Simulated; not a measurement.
**Ti3Al: a test of stability by relaxation**

The task, for Ti3Al: relax the cell and disturb the structure and relax it again.

Method: DFT r2SCAN, scalar-relativistic, plane waves, PAW.

## 1. The system as given

The structure is hexagonal, space group P-6m2 (No. 187). The conventional cell has a = 2.928 Å, b = 2.928 Å, c = 9.226 Å, α = 90.00°, β = 90.00°, γ = 120.00°. Ti (site symmetry -6m2) has 12 Ti at 2.86 to 2.93 Å in its first shell of neighbours. Ti (site symmetry 3m) has 9 Ti at 2.86 to 2.93 Å and 3 Al at 2.86 Å in its first shell of neighbours. Al (site symmetry -6m2) is surrounded by 6 Ti at 2.86 Å and 6 Al at 2.93 Å.

As a file:

```cif
data_structure
_symmetry_space_group_name_H-M 'P 1'
_symmetry_Int_Tables_number 1
_cell_length_a 2.9275
_cell_length_b 2.9275
_cell_length_c 9.2264
_cell_angle_alpha 90.000
_cell_angle_beta 90.000
_cell_angle_gamma 120.000
_cell_volume 68.48
loop_
_atom_site_label
_atom_site_type_symbol
_atom_site_fract_x
_atom_site_fract_y
_atom_site_fract_z
_atom_site_occupancy
Ti1 Ti 0.66667 0.33333 0.00000 1
Ti2 Ti 0.33333 0.66667 0.75059 1
Ti3 Ti 0.33333 0.66667 0.24941 1
Al1 Al 0.66667 0.33333 0.50000 1
```

The structure comes from the Materials Project (structure only).

## 2. Probe: one point at the start

File input.yaml:

```yaml
crystal:
  lattice:
    - [2.9275422229, 0.0, 0.0]
    - [-1.4637711114, 2.5353259357, 0.0]
    - [0.0, 0.0, 9.226362]
  atoms:
    - { symbol: Ti, position: [0.66666667, 0.33333333, 0.0] }
    - { symbol: Ti, position: [0.33333333, 0.66666667, 0.750594] }
    - { symbol: Ti, position: [0.33333333, 0.66666667, 0.249406] }
    - { symbol: Al, position: [0.66666667, 0.33333333, 0.5] }
basis:
  ecutwfc: 500
kpoints:
  mp_grid: { grid: [6, 6, 2] }
hamiltonian:
  xc: r2scan
scf:
  occupations: { method: gaussian, width: 0.1 }
output:
  forces: true
  stress: true
  eigenvalues: true
```

Launch:

```console
$ dft run input.yaml --threads 2 --pin off --max-ram 5120MiB --backend cpu --events-out ev --progress --plain --runs-dir out
```

The program printed, shortened:

```text
[...]
SCF converged after 9 iterations
Free energy (F): -8054.124085 eV
[...]
E sigma→0 (E₀):  -8054.118828 eV
Entropy (-TS):   -0.010513 eV (-2.628 meV/atom)
Fermi energy:    11.819127 eV
[...]
--- Forces (eV/Å), atoms counted from 1 ---
  atom   1  Ti     0.00000000    -0.00000000     0.00000000
  atom   2  Ti    -0.00000000     0.00000000    -0.06073250
  atom   3  Ti    -0.00000000     0.00000000     0.06073250
  atom   4  Al     0.00000000    -0.00000000     0.00000000
[...]
--- Stress (GPa, compression-positive) ---
       -0.763178      -0.000000       0.000000
       -0.000000      -0.763178      -0.000000
        0.000000      -0.000000      -0.577119
  P = ⅓ Tr σ = -0.7012 GPa (-7.012 kbar)
--- Band table (eV; the first three rows and the last of 14) ---
  k-point 0: bands = ["-47.3494", "-47.2744", "-47.2338", "-22.8130", "-22.5301", "-22.2589", "-22.2328", "-22.2328", "-22.1653", "-22.1653", "-22.1423", "-22.1423", "2.9067", "6.3419", "6.6341", "9.1843", "10.9210", "12.1981", "12.5838", "12.7136", "12.7136", "12.8207", "12.8207", "13.1378"]
[...]
```

Run time: 2.7 s. Hardware: 2 threads of Arm Neoverse V2, shared host; peak memory 0.47 GiB.

Read-out: pressure -0.7 GPa, largest force 0.06 eV/Å, gap on this mesh none (metal). By this gap the next run takes a mesh of 18×18×6.

## 3. Full relaxation

Changes to input.yaml since step 2:

```diff
@@ -13,3 +13,3 @@
 kpoints:
-  mp_grid: { grid: [6, 6, 2] }
+  mp_grid: { grid: [18, 18, 6] }
 hamiltonian:
@@ -22 +22,6 @@
   eigenvalues: true
+relax:
+  adjacent_minimum: "off"
+  f_tol: 0.005
+  max_steps: 80
+  cell: { stress_tol: 0.05 }
```

Launch:

```console
$ dft run input.yaml --threads 2 --pin off --max-ram 5120MiB --backend cpu --events-out ev --progress --plain --runs-dir out
```

The program printed:

```text
Warning: RAYON_NUM_THREADS=2 ignored (pool sized by the plan → 2); use --threads N
Engine: dft, aarch64-unknown-linux-gnu
Pseudopotentials: kind: paw
Pseudopotential: Ti, paw, valence charge 12, recommended cutoff 500 eV (meta_gga), Ti.paw
Pseudopotential: Al, paw, valence charge 3, recommended cutoff 500 eV (meta_gga), Al.paw
Functional definition: r2SCAN
  parameter k0 = 0.174
  parameter k1 = 0.065
  parameter a1 = 4.9479
  exchange = r2scan_x(k0 = k0, k1 = k1, a1 = a1)
  correlation = r2scan_c
Crystal: 4 atoms, lattice volume = 68.481 Å³
Basis set: ecut = 500 eV, 1761 PW (Γ), exchange–correlation on 96×96×288 points (64 copies of the dense FFT grid, shifted against one another)
Bands: 24, of which v1, the nominal top of the filled ones, is band 20 counted from 1 (19 counted from 0)
Symmetry: 12 space group operations
Space group: P-6m2 (ITA 187), of the structure as read, at distance tolerance 4.1e-5 Å
k-points: 148 of 1944 (time reversal used)
Non-local potential: Ti, projectors of the file, l = 0: 3, l = 1: 2, l = 2: 3, l = 3: 1
Non-local potential: Al, projectors of the file, l = 0: 2, l = 1: 2, l = 2: 1
PAW form: soft (Blöchl's): semilocal exchange-correlation on the pseudo side does not see the compensation charge
PAW frozen core: Ti, regenerated for the run's functional (the file was generated under x = pbe(κ = 0.804, μ = 0.2195149727645171), c = pbe(β = 0.06672455060314922))
PAW frozen core: Al, regenerated for the run's functional (the file was generated under x = pbe(κ = 0.804, μ = 0.2195149727645171), c = pbe(β = 0.06672455060314922))
PAW one-centre angular grid: Ti, 590 points (default); XC on 160 Gauss nodes
PAW one-centre angular grid: Al, 302 points (default); XC on 160 Gauss nodes
Initial density: superposition of atomic densities (neutral atoms: chi_scale 0, normalization atom), corrected by the library's trained network
Initial wavefunctions: pseudopotential atomic-orbital guess
Functional: x = r2scan, c = r2scan; τ floored in thin density (d = 2e-4 eV/Å³)
SCF iter   1: F=—  HF=-8054.042986 eV  |F-HF|=—  |Δ(HF+E_count)|=         —  Δρ=1.68e-2  dr2=3.16e-1  dr2_τ=2.84e-2  ethr=1.77e-3  ⟨swp⟩=5.2  Hψ=15171  notcnv=0
preconditioner: auto → Kerker (q_TF=auto, 2.484 Å⁻¹)  [metal: Δε(μ)=0.000 eV  Ē_g=3.255 eV  σ=0.100 eV  W_gap=0.00  n_scr=12 (ndim 8)  ℏωp=17.4 eV  f_vac=0.000  D(μ)=3.05/eV (n_scr^D=38)]
SCF iter   2: F=—  HF=-8054.093725 eV  |F-HF|=—  |Δ(HF+E_count)|=   5.07e-2  Δρ=6.36e-3  dr2=3.65e-2  dr2_τ=3.22e-3  ethr=8.09e-4  ⟨swp⟩=3.0  Hψ=8006  notcnv=0  defer=36
SCF iter   3: F=—  HF=-8054.095352 eV  |F-HF|=—  |Δ(HF+E_count)|=   1.63e-3  Δρ=5.48e-3  dr2=5.62e-2  dr2_τ=1.92e-3  ethr=9.36e-5  ⟨swp⟩=2.0  Hψ=5004  notcnv=0  defer=36
SCF iter   4: F=—  HF=-8054.093532 eV  |F-HF|=—  |Δ(HF+E_count)|=   1.82e-3  Δρ=2.15e-3  dr2=2.67e-3  dr2_τ=2.01e-4  ethr=9.36e-5  ⟨swp⟩=2.0  Hψ=4630  notcnv=0  defer=36
SCF iter   5: F=—  HF=-8054.094499 eV  |F-HF|=—  |Δ(HF+E_count)|=   9.67e-4  Δρ=4.52e-4  dr2=1.75e-4  dr2_τ=3.28e-6  ethr=6.85e-6  ⟨swp⟩=3.0  Hψ=6043  notcnv=0  defer=36
SCF iter   6: F=—  HF=-8054.094505 eV  |F-HF|=—  |Δ(HF+E_count)|=   6.09e-6  Δρ=7.93e-5  dr2=6.66e-6  dr2_τ=2.43e-7  ethr=4.48e-7  ⟨swp⟩=2.4  Hψ=4547  notcnv=0  defer=36
SCF iter   7: F=—  HF=-8054.094510 eV  |F-HF|=—  |Δ(HF+E_count)|=   5.38e-6  Δρ=1.46e-5  dr2=2.17e-7  dr2_τ=6.84e-9  ethr=1.71e-8  ⟨swp⟩=2.5  Hψ=4599  notcnv=0  defer=35
SCF iter   8: F=-8054.094510 eV  HF=-8054.094510 eV  |F-HF|=6.73e-8  |Δ(HF+E_count)|=   1.43e-8  Δρ=5.78e-6  dr2=7.49e-8  dr2_τ=1.09e-9  ethr=2.56e-10  ⟨swp⟩=5.1  Hψ=11809  notcnv=0
SCF 1 converged in 8 iterations: F = -8054.094510 eV  dr2 = 7.49e-8
relax step   1: F+E_penalty+E_count = -8054.09451026 eV  Δ(F+E_penalty+E_count) = +0.000e0 eV  max|allowed force component| = 1.354e-2 eV/Å  Δτ_max = 0.0000 Å  P = -0.813 GPa  Ω = 68.481 Å³  (8 SCF iters, dr2 threshold 1.00e-7 eV, accepted)
Crystal: 4 atoms, lattice volume = 67.422 Å³
Basis set: ecut = 500 eV, 1737 PW (Γ), exchange–correlation on 96×96×288 points (64 copies of the dense FFT grid, shifted against one another)
Initial density: handed on by an earlier stage of this run
Initial wavefunctions: those handed on with the density
iter 1 solved again at ethr=1.45e-6 eV; its pass at ethr=3.10e-3 eV (dr2=5.65e-4 eV) is discarded
SCF iter   1: F=—  HF=-8054.082246 eV  |F-HF|=—  |Δ(HF+E_count)|=         —  Δρ=8.19e-4  dr2=5.71e-4  dr2_τ=7.25e-3  ethr=1.45e-6  ⟨swp⟩=1.9  Hψ=21309  notcnv=0
preconditioner: auto → none  [metal: Δε(μ)=0.010 eV  Ē_g=3.184 eV  σ=0.100 eV  W_gap=0.06  n_scr=6 (ndim 8)  ℏωp=17.5 eV  f_vac=0.000  D(μ)=3.09/eV (n_scr^D=38)]
SCF iter   2: F=—  HF=-8054.094932 eV  |F-HF|=—  |Δ(HF+E_count)|=   1.27e-2  Δρ=2.12e-3  dr2=1.21e-2  dr2_τ=1.70e-4  ethr=1.45e-6  ⟨swp⟩=2.0  Hψ=6493  notcnv=0  recentre
SCF iter   3: F=—  HF=-8054.094510 eV  |F-HF|=—  |Δ(HF+E_count)|=   4.21e-4  Δρ=1.00e-3  dr2=2.90e-3  dr2_τ=2.53e-5  ethr=1.45e-6  ⟨swp⟩=2.0  Hψ=4709  notcnv=0
SCF iter   4: F=—  HF=-8054.094383 eV  |F-HF|=—  |Δ(HF+E_count)|=   1.27e-4  Δρ=4.60e-4  dr2=1.42e-4  dr2_τ=2.55e-6  ethr=1.45e-6  ⟨swp⟩=1.9  Hψ=4271  notcnv=0
SCF iter   5: F=—  HF=-8054.094384 eV  |F-HF|=—  |Δ(HF+E_count)|=   1.14e-6  Δρ=2.45e-4  dr2=5.95e-5  dr2_τ=4.02e-6  ethr=3.65e-7  ⟨swp⟩=2.0  Hψ=4176  notcnv=0
SCF iter   6: F=—  HF=-8054.094390 eV  |F-HF|=—  |Δ(HF+E_count)|=   5.38e-6  Δρ=8.88e-5  dr2=4.80e-6  dr2_τ=2.08e-7  ethr=1.53e-7  ⟨swp⟩=2.0  Hψ=4662  notcnv=0
SCF iter   7: F=—  HF=-8054.094391 eV  |F-HF|=—  |Δ(HF+E_count)|=   1.62e-6  Δρ=3.12e-5  dr2=4.75e-7  dr2_τ=1.50e-8  ethr=1.23e-8  ⟨swp⟩=2.1  Hψ=4603  notcnv=0
SCF iter   8: F=-8054.094391 eV  HF=-8054.094391 eV  |F-HF|=1.05e-8  |Δ(HF+E_count)|=   2.41e-7  Δρ=1.12e-5  dr2=6.51e-8  dr2_τ=2.05e-9  ethr=1.03e-9  ⟨swp⟩=5.1  Hψ=13638  notcnv=0
SCF 2 converged in 8 iterations: F = -8054.094391 eV  dr2 = 6.51e-8
relax step   2: F+E_penalty+E_count = -8054.09439148 eV  Δ(F+E_penalty+E_count) = +1.188e-4 eV  max|allowed force component| = 1.417e-2 eV/Å  Δτ_max = 0.0040 Å  P = +1.016 GPa  Ω = 67.422 Å³  energy of the carried Pulay correction = +4.645e-4 eV  (8 SCF iters, dr2 threshold 4.00e-7 eV, rejected (line search))
Crystal: 4 atoms, lattice volume = 68.008 Å³
iter 1 solved again at ethr=3.92e-7 eV; its pass at ethr=3.10e-3 eV (dr2=1.53e-4 eV) is discarded
SCF iter   1: F=—  HF=-8054.092458 eV  |F-HF|=—  |Δ(HF+E_count)|=         —  Δρ=4.47e-4  dr2=1.75e-4  dr2_τ=2.18e-3  ethr=3.92e-7  ⟨swp⟩=2.0  Hψ=21396  notcnv=0
preconditioner: auto → Kerker (q_TF=auto, 2.487 Å⁻¹)  [metal: Δε(μ)=0.001 eV  Ē_g=3.164 eV  σ=0.100 eV  W_gap=0.00  n_scr=12 (ndim 8)  ℏωp=17.4 eV  f_vac=0.000  D(μ)=3.14/eV (n_scr^D=38)]
SCF iter   2: F=—  HF=-8054.095985 eV  |F-HF|=—  |Δ(HF+E_count)|=   3.53e-3  Δρ=2.83e-4  dr2=9.52e-5  dr2_τ=3.35e-6  ethr=3.92e-7  ⟨swp⟩=2.0  Hψ=6476  notcnv=0
SCF iter   3: F=—  HF=-8054.095987 eV  |F-HF|=—  |Δ(HF+E_count)|=   2.68e-6  Δρ=2.37e-4  dr2=8.72e-5  dr2_τ=2.75e-6  ethr=2.44e-7  ⟨swp⟩=1.9  Hψ=4251  notcnv=0
SCF iter   4: F=—  HF=-8054.095984 eV  |F-HF|=—  |Δ(HF+E_count)|=   3.03e-6  Δρ=8.73e-5  dr2=1.30e-5  dr2_τ=7.16e-7  ethr=2.24e-7  ⟨swp⟩=1.9  Hψ=4075  notcnv=0
SCF iter   5: F=—  HF=-8054.095982 eV  |F-HF|=—  |Δ(HF+E_count)|=   1.93e-6  Δρ=2.48e-5  dr2=1.13e-6  dr2_τ=1.09e-8  ethr=3.33e-8  ⟨swp⟩=1.1  Hψ=3570  notcnv=0
SCF iter   6: F=—  HF=-8054.095985 eV  |F-HF|=—  |Δ(HF+E_count)|=   2.73e-6  Δρ=6.54e-6  dr2=4.21e-8  dr2_τ=1.80e-9  ethr=2.90e-9  ⟨swp⟩=2.0  Hψ=4249  notcnv=0
SCF iter   7: F=—  HF=-8054.095985 eV  |F-HF|=—  |Δ(HF+E_count)|=   1.58e-9  Δρ=2.29e-6  dr2=6.38e-9  dr2_τ=2.02e-10  ethr=1.08e-10  ⟨swp⟩=2.1  Hψ=4580  notcnv=0
SCF iter   8: F=—  HF=-8054.095985 eV  |F-HF|=—  |Δ(HF+E_count)|=  1.46e-11  Δρ=7.86e-7  dr2=5.04e-10  dr2_τ=1.27e-11  ethr=1.64e-11  ⟨swp⟩=1.2  Hψ=3599  notcnv=0
SCF iter   9: F=-8054.095985 eV  HF=-8054.095985 eV  |F-HF|=1.82e-12  |Δ(HF+E_count)|=  1.64e-11  Δρ=1.60e-7  dr2=1.64e-11  dr2_τ=7.65e-13  ethr=1.00e-12  ⟨swp⟩=2.4  Hψ=11720  notcnv=0
SCF 3 converged in 9 iterations: F = -8054.095985 eV  dr2 = 1.64e-11
relax step   3: F+E_penalty+E_count = -8054.09598512 eV  Δ(F+E_penalty+E_count) = -1.475e-3 eV  max|allowed force component| = 2.502e-4 eV/Å  Δτ_max = 0.0019 Å  P = -0.011 GPa  Ω = 68.008 Å³  energy of the carried Pulay correction = +2.062e-4 eV  (9 SCF iters, accepted)
Initial wavefunctions: pseudopotential atomic-orbital guess (no wavefunctions were taken with the density)
iter 1 solved again at ethr=1.35e-8 eV; its pass at ethr=3.10e-3 eV (dr2=5.27e-6 eV) is discarded
SCF iter   1: F=—  HF=-8054.095774 eV  |F-HF|=—  |Δ(HF+E_count)|=         —  Δρ=1.55e-5  dr2=1.69e-8  dr2_τ=2.19e-7  ethr=1.35e-8  ⟨swp⟩=3.3  Hψ=24234  notcnv=0
preconditioner: auto → Kerker (q_TF=auto, 2.487 Å⁻¹)  [metal: Δε(μ)=0.001 eV  Ē_g=3.165 eV  σ=0.100 eV  W_gap=0.01  n_scr=12 (ndim 8)  ℏωp=17.4 eV  f_vac=0.000  D(μ)=3.14/eV (n_scr^D=38)]
SCF iter   2: F=—  HF=-8054.095776 eV  |F-HF|=—  |Δ(HF+E_count)|=   1.75e-6  Δρ=8.41e-6  dr2=8.26e-9  dr2_τ=9.13e-9  ethr=4.33e-11  ⟨swp⟩=2.0  Hψ=5901  notcnv=0
SCF iter   3: F=—  HF=-8054.095776 eV  |F-HF|=—  |Δ(HF+E_count)|=   1.17e-8  Δρ=1.81e-6  dr2=4.69e-9  dr2_τ=2.62e-10  ethr=2.12e-11  ⟨swp⟩=2.2  Hψ=4890  notcnv=0
SCF iter   4: F=—  HF=-8054.095776 eV  |F-HF|=—  |Δ(HF+E_count)|=  1.10e-10  Δρ=1.10e-6  dr2=1.94e-9  dr2_τ=7.35e-11  ethr=1.20e-11  ⟨swp⟩=1.9  Hψ=4194  notcnv=0
SCF iter   5: F=—  HF=-8054.095776 eV  |F-HF|=—  |Δ(HF+E_count)|=  7.55e-11  Δρ=2.56e-7  dr2=9.13e-11  dr2_τ=4.24e-12  ethr=4.97e-12  ⟨swp⟩=1.7  Hψ=3843  notcnv=0
SCF iter   6: F=-8054.095776 eV  HF=-8054.095776 eV  |F-HF|=1.18e-11  |Δ(HF+E_count)|=  3.46e-11  Δρ=8.55e-8  dr2=8.13e-12  dr2_τ=7.78e-13  ethr=1.00e-12  ⟨swp⟩=4.0  Hψ=11017  notcnv=0
SCF 4 converged in 6 iterations: F = -8054.095776 eV  dr2 = 8.13e-12
relax step   4: F+E_penalty+E_count = -8054.09577625 eV  Δ(F+E_penalty+E_count) = +2.089e-4 eV  max|allowed force component| = 2.942e-4 eV/Å  Δτ_max = 0.0000 Å  P = -0.013 GPa  Ω = 68.008 Å³  stress off target by 1.74e-2 GPa  SCF on the basis re-selected at this cell (its energy is not comparable with the rows above)  (6 SCF iters)
basis re-selected at this cell: Δ(F+E_penalty+E_count) = +2.089e-4 eV, ΔP = -0.003 GPa vs the last step (what re-selecting the basis moved, of the pressure what is left beyond the Pulay correction that the steps carried, after the strain that the cell walked since its last selection, with what the two solves' SCF thresholds leave and, on support functions, any second-order correction that the steps lacked; it is no measure of the basis error at this ecutwfc). This SCF's stress stands 1.74e-2 GPa from its target on what of the cell is left free (relax.cell.stress_tol is 5.00e-2 GPa) and its largest allowed force component is 2.94e-4 eV/Å (relax.f_tol is 5.00e-3 eV/Å): within both
SCF converged after 6 iterations
Free energy (F): -8054.095776 eV
Harris-Foulkes:  -8054.095776 eV  (|F-HF|=1.18e-11)
Internal energy: -8054.080093 eV  (E = F + TS)
E sigma→0 (E₀):  -8054.087935 eV
Entropy (-TS):   -0.015683 eV (-3.921 meV/atom)
Fermi energy:    11.920872 eV
--- Per-component energies (eV) ---
  E_band       = -537.820054
  E_kinetic    = 840.135684
  E_local      = -3493.209617  (includes V_loc(G=0)·N_el)
  E_nonlocal   = 31.204004
  E_hartree    = 1514.126480
  E_xc         = -315.493963
  E_vxc        = -429.467179  (∫ρ·V_xc dr)
  E_paw        = -3643.076289  (= ΣΔE_a)
  E_vpaw       = -543.255737  (= ΣTr[D̂ρ^β])
  E_aug_tail   = 0.000279  (compensation charges beyond the density's cutoff)
  E_vtau       = 28.519678  (kinetic-family band-sum trace: ∫τ·v_τ [+ j·A + Jᵃ·Aᵃ] dr)
  E_ewald      = -2986.946191
  E_core_change = -0.820479  (= ΣΔE_core)
  E_smearing   = -0.015683  (= −TS)
  E_closure    = 0.000000  (closes the sum)
  Σ components = -8054.095776   (vs F -8054.095776, Δ=0.00e0)
--- Forces (eV/Å), atoms counted from 1 ---
  atom   1  Ti    -0.00000000    -0.00000000     0.00000000
  atom   2  Ti     0.00000000     0.00000000     0.00029420
  atom   3  Ti     0.00000000     0.00000000    -0.00029420
  atom   4  Al    -0.00000000     0.00000000    -0.00000000
  max |Σ_I F_I| component: 3.35e-17 eV/Å
--- Stress (GPa, compression-positive) ---
       -0.011082      -0.000000       0.000000
       -0.000000      -0.011082       0.000000
        0.000000       0.000000      -0.017359
  P = ⅓ Tr σ = -0.0132 GPa (-0.132 kbar)
--- Band table (eV; the first three rows and the last of 148) ---
  k-point 0: bands = ["-47.1939", "-47.1350", "-47.0808", "-22.6720", "-22.3999", "-22.1076", "-22.0690", "-22.0690", "-22.0196", "-22.0196", "-21.9871", "-21.9871", "2.9327", "6.4596", "6.7189", "9.2896", "11.0216", "12.3261", "12.7165", "12.8555", "12.8555", "12.9533", "12.9533", "13.2738"]
  k-point 1: bands = ["-47.1939", "-47.1350", "-47.0808", "-22.6723", "-22.3992", "-22.1079", "-22.0690", "-22.0690", "-22.0196", "-22.0196", "-21.9871", "-21.9871", "2.9435", "6.1132", "7.1684", "9.1915", "10.9581", "12.3196", "12.7307", "12.8562", "12.8562", "12.9513", "12.9513", "13.2762"]
  k-point 2: bands = ["-47.1939", "-47.1350", "-47.0808", "-22.6729", "-22.3979", "-22.1087", "-22.0690", "-22.0690", "-22.0197", "-22.0197", "-21.9871", "-21.9871", "2.9656", "5.8146", "7.7684", "8.8925", "10.8436", "12.3076", "12.7559", "12.8579", "12.8579", "12.9474", "12.9474", "13.2810"]
  k-point 147: bands = ["-47.0500", "-47.0450", "-47.0450", "-22.5240", "-22.5105", "-22.4684", "-22.3745", "-22.3677", "-22.3070", "-22.2819", "-22.1718", "-22.1614", "9.7786", "9.8305", "10.0611", "10.4854", "10.6222", "10.6274", "10.8983", "11.2513", "11.8420", "11.9654", "11.9904", "13.8299"]
--- Relaxed structure (3 steps of the walk, 2 accepted, 1 SCFs on fresh bases) ---
  F+E_penalty+E_count = -8054.09577625 eV   max|allowed force component| = 2.942e-4 eV/Å   (the final SCF, on the basis selected at the relaxed cell)
  cell:  # Å, volume = 68.0075 Å³
    - [2.9214297641807176, -2.8807244066192806e-11, 2.6195303663795512e-19]
    - [-1.460714882065411, 2.530032391166887, -1.3097651831674004e-19]
    - [8.255640257235234e-19, 2.0268515338048208e-33, 9.201009739688498]
  atoms:
    - { symbol: Ti, position: [0.6666666666666666, 0.3333333333333333, -1.2638915260041235e-34] }
    - { symbol: Ti, position: [0.3333333333333333, 0.6666666666666666, 0.7503852015787761] }
    - { symbol: Ti, position: [0.3333333333333333, 0.6666666666666666, 0.24961479842122383] }
    - { symbol: Al, position: [0.6666666666666666, 0.3333333333333333, 0.5] }
```

Run time: 82 s. Hardware: 2 threads of Arm Neoverse V2, shared host; peak memory 0.65 GiB.

Relaxation path:

| step | E - E(step 1) (eV/cell) | largest force component (eV/Å) | pressure (GPa) | volume (Å³) |
| --- | --- | --- | --- | --- |
| 1 | 0.0000 | 0.0135 | -0.81 | 68.48 |
| 2 | 0.0001 | 0.0142 | 1.02 | 67.42 |
| 3 | -0.0015 | 0.0003 | -0.01 | 68.01 |
| 4 | -0.0013 | 0.0003 | -0.01 | 68.01 |

Step 1 is the start. Step 4 repeats the geometry before it on a plane-wave basis chosen anew for that cell, so its energy need not be comparable with the rows above. Step 2 was tried and not accepted.

|  | before | after | change |
| --- | --- | --- | --- |
| a (Å) | 2.928 | 2.921 | -0.2 % |
| b (Å) | 2.928 | 2.921 | -0.2 % |
| c (Å) | 9.226 | 9.201 | -0.3 % |
| volume (Å³/atom) | 17.12 | 17.00 | -0.7 % |
| shortest distance (Å) | 2.855 | 2.850 | -0.2 % |
| space group (0.01 Å) | P-6m2 | P-6m2 | same |

The run keeps the 12 symmetry operations of the start, so it could not have lowered the symmetry.

(Continued in part 2 of 2.)
